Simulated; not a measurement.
# SiO2: a frozen normal mode

This session takes SiO2 and sets out to trace the energy along mode 6.

Program: an electronic-structure code. Level of theory: DFT LDA, scalar-relativistic, plane waves, PAW. These are calculated values, not measurements.

1 further run of the same task is left out (set aside as unsound or not needed).

### 1 The starting structure

It takes space group I-42d (No. 122, tetragonal). Conventional cell: a = 4.925 Å, b = 4.925 Å, c = 7.287 Å, α = 90.00°, β = 90.00°, γ = 90.00°. Si (site symmetry -4) is surrounded by 4 O at 1.61 Å. Around O (site symmetry 2) lie 2 Si at 1.61 Å.

Structure file:

```
CELL_PARAMETERS angstrom
-2.46250 2.46250 3.64367
2.46250 -2.46250 3.64367
2.46250 2.46250 -3.64367
ATOMIC_POSITIONS crystal
Si 0.00000 0.00000 0.00000
Si 0.75000 0.25000 0.50000
O 0.97428 0.62500 0.84928
O 0.37500 0.22428 0.34928
O 0.77572 0.12500 0.15072
O 0.87500 0.02572 0.65072
```

This cell was relaxed beforehand with the same method: volume 14.73 Å³/atom, gap on the mesh 5.76 eV.

### 2 Zero of energy

Reference values: F = -3445.3736 eV; pressure 0.00 GPa; largest force 0.000 eV/Å; gap on the mesh 5.76 eV. It was computed beforehand with the settings of the runs below.

### 3 Next: a frozen normal mode

Mode 6 of the phonon run on this cell, counted from the lowest, is frozen in: each atom moves by x times its row below, so x is the largest displacement.

```
atom      ux      uy     uz
 Si1   0.000   0.000  0.000
 Si2   0.000   0.000  0.000
  O3   0.000  -1.000  0.000
  O4  -1.000   0.000  0.000
  O5   0.000   1.000  0.000
  O6   1.000   0.000  0.000
```

### 4 Point x = -0.300 Å

Input file input.yaml:

```yaml
crystal:
  lattice:
    - [-2.4624993918, 2.4624993918, 3.6436694681]
    - [2.4624993918, -2.4624993918, 3.6436694681]
    - [2.4624993918, 2.4624993918, -3.6436694681]
  atoms:
    - { symbol: Si, position: [0.0, 0.0, 0.0] }
    - { symbol: Si, position: [0.75, 0.25, 0.5] }
    - { symbol: O, position: [1.0351907333, 0.625, 0.9101907333] }
    - { symbol: O, position: [0.375, 0.2851907333, 0.4101907333] }
    - { symbol: O, position: [0.7148092667, 0.125, 0.0898092667] }
    - { symbol: O, position: [0.875, -0.0351907333, 0.5898092667] }
basis:
  ecutwfc: 420
kpoints:
  mp_grid: { grid: [8, 8, 8] }
hamiltonian:
  xc: lda
scf:
  occupations: { method: gaussian, width: 0.05 }
output:
  forces: true
  stress: true
  eigenvalues: true
```

On the command line:

```sh
$ dft run input.yaml --threads 2 --pin off --max-ram 5120MiB --backend cpu --events-out ev --progress --plain --runs-dir out
```

The log of the run (excerpt; [...] marks lines left out):

```text
Warning: RAYON_NUM_THREADS=2 ignored (pool sized by the plan → 2); use --threads N
[...]
Pseudopotentials: kind: paw
Pseudopotential: Si, paw, valence charge 4, recommended cutoff 420 eV (normal), Si.paw
Pseudopotential: O, paw, valence charge 6, recommended cutoff 420 eV (normal), O.paw
Functional definition: SPW92
[...]
Crystal: 6 atoms, lattice volume = 88.379 Å³
Basis set: ecut = 420 eV, 1737 PW (Γ)
Bands: 22, of which v1, the nominal top of the filled ones, is band 16 counted from 1 (15 counted from 0)
Symmetry: 8 space group operations
Space group: I-42d (ITA 122), of the structure as read, at distance tolerance 4.5e-5 Å
k-points: 59 of 512 (time reversal used)
[...]
SCF iter   1: F=—  HF=-3443.932052 eV  |F-HF|=—  |Δ(HF+E_count)|=         —  Δρ=1.25e-2  dr2=1.29e-1  ethr=1.77e-3  ⟨swp⟩=6.1  Hψ=7427  notcnv=0
[...]
SCF iter   6: F=-3443.896441 eV  HF=-3443.896441 eV  |F-HF|=8.84e-9  |Δ(HF+E_count)|=   6.81e-8  Δρ=6.89e-6  dr2=1.46e-8  ethr=3.13e-10  ⟨swp⟩=9.8  Hψ=5974  notcnv=0
[...]
SCF converged after 6 iterations
Free energy (F): -3443.896441 eV
[...]
E sigma→0 (E₀):  -3443.896441 eV
Fermi energy:    2.840399 eV
[...]
--- Forces (eV/Å), atoms counted from 1 ---
  atom   1  Si    -0.00000000    -0.00000000     0.00000000
  atom   2  Si    -0.00000000     0.00000000     0.00000000
  atom   3  O     -0.00000000    -2.60948828    -0.00000000
  atom   4  O     -2.60948828     0.00000000     0.00000000
  atom   5  O     -0.00000000     2.60948828     0.00000000
  atom   6  O      2.60948828     0.00000000    -0.00000000
[...]
--- Stress (GPa, compression-positive) ---
      -25.438554       0.000000       0.000000
        0.000000     -25.438554       0.000000
        0.000000       0.000000     -18.906097
  P = ⅓ Tr σ = -23.2611 GPa (-232.611 kbar)
--- Band table (eV; the first three rows and the last of 59) ---
  k-point 0: bands = ["-17.5353", "-15.7593", "-15.7593", "-15.5085", "-7.2708", "-4.2464", "-4.2464", "-3.5814", "-1.8955", "-1.1778", "-0.7418", "-0.4325", "-0.4325", "-0.2470", "0.2682", "0.2682", "5.2115", "8.0516", "10.8214", "10.8214", "11.1460"]
[...]
```

Wall time 8.6 s (2 threads of Intel Xeon at 2.50GHz (Skylake/Cascade Lake), shared host); peak memory 0.38 GiB.

### 5 x = 0.225 Å

Input file input.yaml:

```yaml
crystal:
  lattice:
    - [-2.4624993918, 2.4624993918, 3.6436694681]
    - [2.4624993918, -2.4624993918, 3.6436694681]
    - [2.4624993918, 2.4624993918, -3.6436694681]
  atoms:
    - { symbol: Si, position: [0.0, 0.0, 0.0] }
    - { symbol: Si, position: [0.75, 0.25, 0.5] }
    - { symbol: O, position: [0.9285917222, 0.625, 0.8035917222] }
    - { symbol: O, position: [0.375, 0.1785917222, 0.3035917222] }
    - { symbol: O, position: [0.8214082778, 0.125, 0.1964082778] }
    - { symbol: O, position: [0.875, 0.0714082778, 0.6964082778] }
basis:
  ecutwfc: 420
kpoints:
  mp_grid: { grid: [8, 8, 8] }
hamiltonian:
  xc: lda
scf:
  occupations: { method: gaussian, width: 0.05 }
output:
  forces: true
  stress: true
  eigenvalues: true
```

On the command line:

```sh
$ dft run input.yaml --threads 2 --pin off --max-ram 5120MiB --backend cpu --events-out ev --progress --plain --runs-dir out
```

The log of the run (excerpt; [...] marks lines left out):

```text
[...]
SCF converged after 6 iterations
Free energy (F): -3444.916915 eV
[...]
E sigma→0 (E₀):  -3444.916915 eV
Fermi energy:    3.657878 eV
[...]
--- Forces (eV/Å), atoms counted from 1 ---
  atom   1  Si    -0.00000000    -0.00000000    -0.00000000
  atom   2  Si     0.00000000     0.00000000    -0.00000000
  atom   3  O     -0.00000000     0.76922460     0.00000000
  atom   4  O      0.76922460     0.00000000     0.00000000
  atom   5  O     -0.00000000    -0.76922460     0.00000000
  atom   6  O     -0.76922460    -0.00000000     0.00000000
[...]
--- Stress (GPa, compression-positive) ---
       17.223144       0.000000       0.000000
        0.000000      17.223144       0.000000
       -0.000000       0.000000      15.802400
  P = ⅓ Tr σ = 16.7496 GPa (167.496 kbar)
--- Band table (eV; the first three rows and the last of 59) ---
  k-point 0: bands = ["-18.8383", "-16.4875", "-16.4057", "-16.4057", "-9.3551", "-5.3230", "-5.3119", "-5.3119", "-2.0519", "-2.0368", "-1.3248", "-1.3118", "-1.3118", "0.5247", "0.8383", "0.8383", "6.4771", "9.8491", "10.5473", "10.5473", "11.7977"]
[...]
```

Wall time 9.1 s (2 threads of Intel Xeon at 2.50GHz (Skylake/Cascade Lake), shared host); peak memory 0.38 GiB.

### 6 x = -0.150 Å

Input file input.yaml:

```yaml
crystal:
  lattice:
    - [-2.4624993918, 2.4624993918, 3.6436694681]
    - [2.4624993918, -2.4624993918, 3.6436694681]
    - [2.4624993918, 2.4624993918, -3.6436694681]
  atoms:
    - { symbol: Si, position: [0.0, 0.0, 0.0] }
    - { symbol: Si, position: [0.75, 0.25, 0.5] }
    - { symbol: O, position: [1.004733873, 0.625, 0.879733873] }
    - { symbol: O, position: [0.375, 0.254733873, 0.379733873] }
    - { symbol: O, position: [0.745266127, 0.125, 0.120266127] }
    - { symbol: O, position: [0.875, -0.004733873, 0.620266127] }
basis:
  ecutwfc: 420
kpoints:
  mp_grid: { grid: [8, 8, 8] }
hamiltonian:
  xc: lda
scf:
  occupations: { method: gaussian, width: 0.05 }
output:
  forces: true
  stress: true
  eigenvalues: true
```

On the command line:

```sh
$ dft run input.yaml --threads 2 --pin off --max-ram 5120MiB --backend cpu --events-out ev --progress --plain --runs-dir out
```

The log of the run (excerpt; [...] marks lines left out):

```text
Warning: RAYON_NUM_THREADS=2 ignored (pool sized by the plan → 2); use --threads N
[...]
[... 4 set-up lines as earlier in the session ...]
[...]
Crystal: 6 atoms, lattice volume = 88.379 Å³
Basis set: ecut = 420 eV, 1737 PW (Γ)
Bands: 22, of which v1, the nominal top of the filled ones, is band 16 counted from 1 (15 counted from 0)
[... 2 set-up lines as earlier in the session ...]
k-points: 59 of 512 (time reversal used)
[...]
SCF iter   1: F=—  HF=-3445.066756 eV  |F-HF|=—  |Δ(HF+E_count)|=         —  Δρ=1.19e-2  dr2=1.15e-1  ethr=1.77e-3  ⟨swp⟩=6.3  Hψ=7477  notcnv=0
[...]
SCF iter   6: F=-3445.034285 eV  HF=-3445.034285 eV  |F-HF|=2.11e-9  |Δ(HF+E_count)|=   5.94e-9  Δρ=3.07e-6  dr2=4.25e-9  ethr=3.13e-10  ⟨swp⟩=9.1  Hψ=5870  notcnv=0
[...]
SCF converged after 6 iterations
Free energy (F): -3445.034285 eV
[...]
E sigma→0 (E₀):  -3445.034285 eV
Fermi energy:    3.142877 eV
[...]
--- Forces (eV/Å), atoms counted from 1 ---
  atom   1  Si     0.00000000    -0.00000000    -0.00000000
  atom   2  Si     0.00000000     0.00000000     0.00000000
  atom   3  O     -0.00000000    -1.19415039     0.00000000
  atom   4  O     -1.19415039    -0.00000000    -0.00000000
  atom   5  O     -0.00000000     1.19415039    -0.00000000
  atom   6  O      1.19415039    -0.00000000     0.00000000
[...]
--- Stress (GPa, compression-positive) ---
      -13.108953       0.000000       0.000000
        0.000000     -13.108953       0.000000
        0.000000       0.000000     -10.609409
  P = ⅓ Tr σ = -12.2758 GPa (-122.758 kbar)
--- Band table (eV; the first three rows and the last of 59) ---
[... band rows left out ...]
[...]
```

It took 9.1 s on 2 threads of Intel Xeon at 2.50GHz (Skylake/Cascade Lake), shared host; peak memory 0.38 GiB.

### 7 Point x = 0.075 Å

Input file input.yaml:

```yaml
crystal:
  lattice:
    - [-2.4624993918, 2.4624993918, 3.6436694681]
    - [2.4624993918, -2.4624993918, 3.6436694681]
    - [2.4624993918, 2.4624993918, -3.6436694681]
  atoms:
    - { symbol: Si, position: [0.0, 0.0, 0.0] }
    - { symbol: Si, position: [0.75, 0.25, 0.5] }
    - { symbol: O, position: [0.9590485825, 0.625, 0.8340485825] }
    - { symbol: O, position: [0.375, 0.2090485825, 0.3340485825] }
    - { symbol: O, position: [0.7909514175, 0.125, 0.1659514175] }
    - { symbol: O, position: [0.875, 0.0409514175, 0.6659514175] }
basis:
  ecutwfc: 420
kpoints:
  mp_grid: { grid: [8, 8, 8] }
hamiltonian:
  xc: lda
scf:
  occupations: { method: gaussian, width: 0.05 }
output:
  forces: true
  stress: true
  eigenvalues: true
  write_density: true
  write_potential: true
  elf: true
  volumetric_format: npy
```

On the command line:

```sh
$ dft run input.yaml --threads 2 --pin off --max-ram 5120MiB --backend cpu --events-out ev --progress --plain --runs-dir out
```

The log of the run (excerpt; [...] marks lines left out):

```text
Warning: RAYON_NUM_THREADS=2 ignored (pool sized by the plan → 2); use --threads N
[...]
[... 4 set-up lines as earlier in the session ...]
[...]
Crystal: 6 atoms, lattice volume = 88.379 Å³
Basis set: ecut = 420 eV, 1737 PW (Γ)
Bands: 22, of which v1, the nominal top of the filled ones, is band 16 counted from 1 (15 counted from 0)
[... 2 set-up lines as earlier in the session ...]
k-points: 59 of 512 (time reversal used)
[...]
SCF iter   1: F=—  HF=-3445.337597 eV  |F-HF|=—  |Δ(HF+E_count)|=         —  Δρ=1.16e-2  dr2=1.04e-1  ethr=1.77e-3  ⟨swp⟩=7.0  Hψ=7839  notcnv=0  defer=8
[...]
SCF iter   6: F=-3445.307250 eV  HF=-3445.307250 eV  |F-HF|=1.83e-9  |Δ(HF+E_count)|=   1.27e-8  Δρ=3.22e-6  dr2=3.99e-9  ethr=2.32e-10  ⟨swp⟩=11.9  Hψ=9516  notcnv=0
[...]
SCF converged after 6 iterations
Free energy (F): -3445.307250 eV
[...]
E sigma→0 (E₀):  -3445.307250 eV
Fermi energy:    3.538954 eV
[...]
--- Forces (eV/Å), atoms counted from 1 ---
  atom   1  Si     0.00000000    -0.00000000     0.00000000
  atom   2  Si     0.00000000     0.00000000     0.00000000
  atom   3  O     -0.00000000     0.41845005     0.00000000
  atom   4  O      0.41845005    -0.00000000     0.00000000
  atom   5  O     -0.00000000    -0.41845005     0.00000000
  atom   6  O     -0.41845005     0.00000000     0.00000000
[...]
--- Stress (GPa, compression-positive) ---
        6.330093       0.000000       0.000000
        0.000000       6.330093       0.000000
        0.000000       0.000000       5.563482
  P = ⅓ Tr σ = 6.0746 GPa (60.746 kbar)
--- Band table (eV; the first three rows and the last of 59) ---
[... band rows left out ...]
[...]
```

It took 12 s on 2 threads of Intel Xeon at 2.50GHz (Skylake/Cascade Lake), shared host; peak memory 0.4 GiB.

The maps below are laid out on this run's own conventional cell (a, b, c = 4.925, 4.925, 7.287 Å).

Density in a lattice plane of the grid's cell (edges 4.92 and 7.29 Å, at 0.000 of the third edge), which holds Si.

Values in e/Å³, 12 rows by 8 columns:
```
0.31 1.21 2.85 0.82 0.20 0.82 2.85 1.22
0.20 0.82 2.87 1.21 0.31 1.21 2.87 0.82
0.05 0.14 0.42 0.39 0.06 0.39 0.42 0.14
0.01 0.02 0.09 0.26 0.31 0.26 0.09 0.02
0.00 0.01 0.04 0.14 0.20 0.14 0.04 0.01
0.00 0.00 0.02 0.04 0.05 0.04 0.01 0.00
0.00 0.00 0.01 0.01 0.01 0.01 0.01 0.00
0.01 0.01 0.01 0.00 0.00 0.00 0.01 0.01
0.05 0.04 0.02 0.00 0.00 0.00 0.02 0.04
0.20 0.14 0.04 0.01 0.00 0.01 0.04 0.14
0.31 0.26 0.09 0.02 0.01 0.02 0.09 0.26
0.05 0.37 0.39 0.14 0.05 0.14 0.39 0.38
```
Columns run along the first of these edges and rows up along the second, over one cell in 8 and 12 even steps from the bottom left corner. Atoms in the plane (fractional): Si at (0.00, 0.00), Si at (0.50, 0.75).

ELF in the same plane.

Ten even steps from '0' (0.00) to '9' (0.83):
```
0389997303799983
1699899515998996
1599999616999995
0379998313899973
0146663141366641
0011121010121110
0000012212210000
0000112212211000
0000011101110000
0000000000000000
0000000000000000
0000000000000000
0000000000000000
0000000000000000
0000000000000000
0111000000000111
1221100000001122
1221000000000122
0011111000111110
5136664101466631
```
Columns run along the first of these edges and rows up along the second, over one cell in 16 and 20 even steps from the bottom left corner. Atoms in the plane (fractional): Si at (0.00, 0.00), Si at (0.50, 0.75).

Both are smooth fields of the valence electrons: close to the nuclei they are not physical.

The highest ELF values outside the cores: 0.86 on the O–Si line, 0.7 Å from O; 0.85 in the shell around O, 0.7 Å from O.

(Continued in part 2 of 2.)
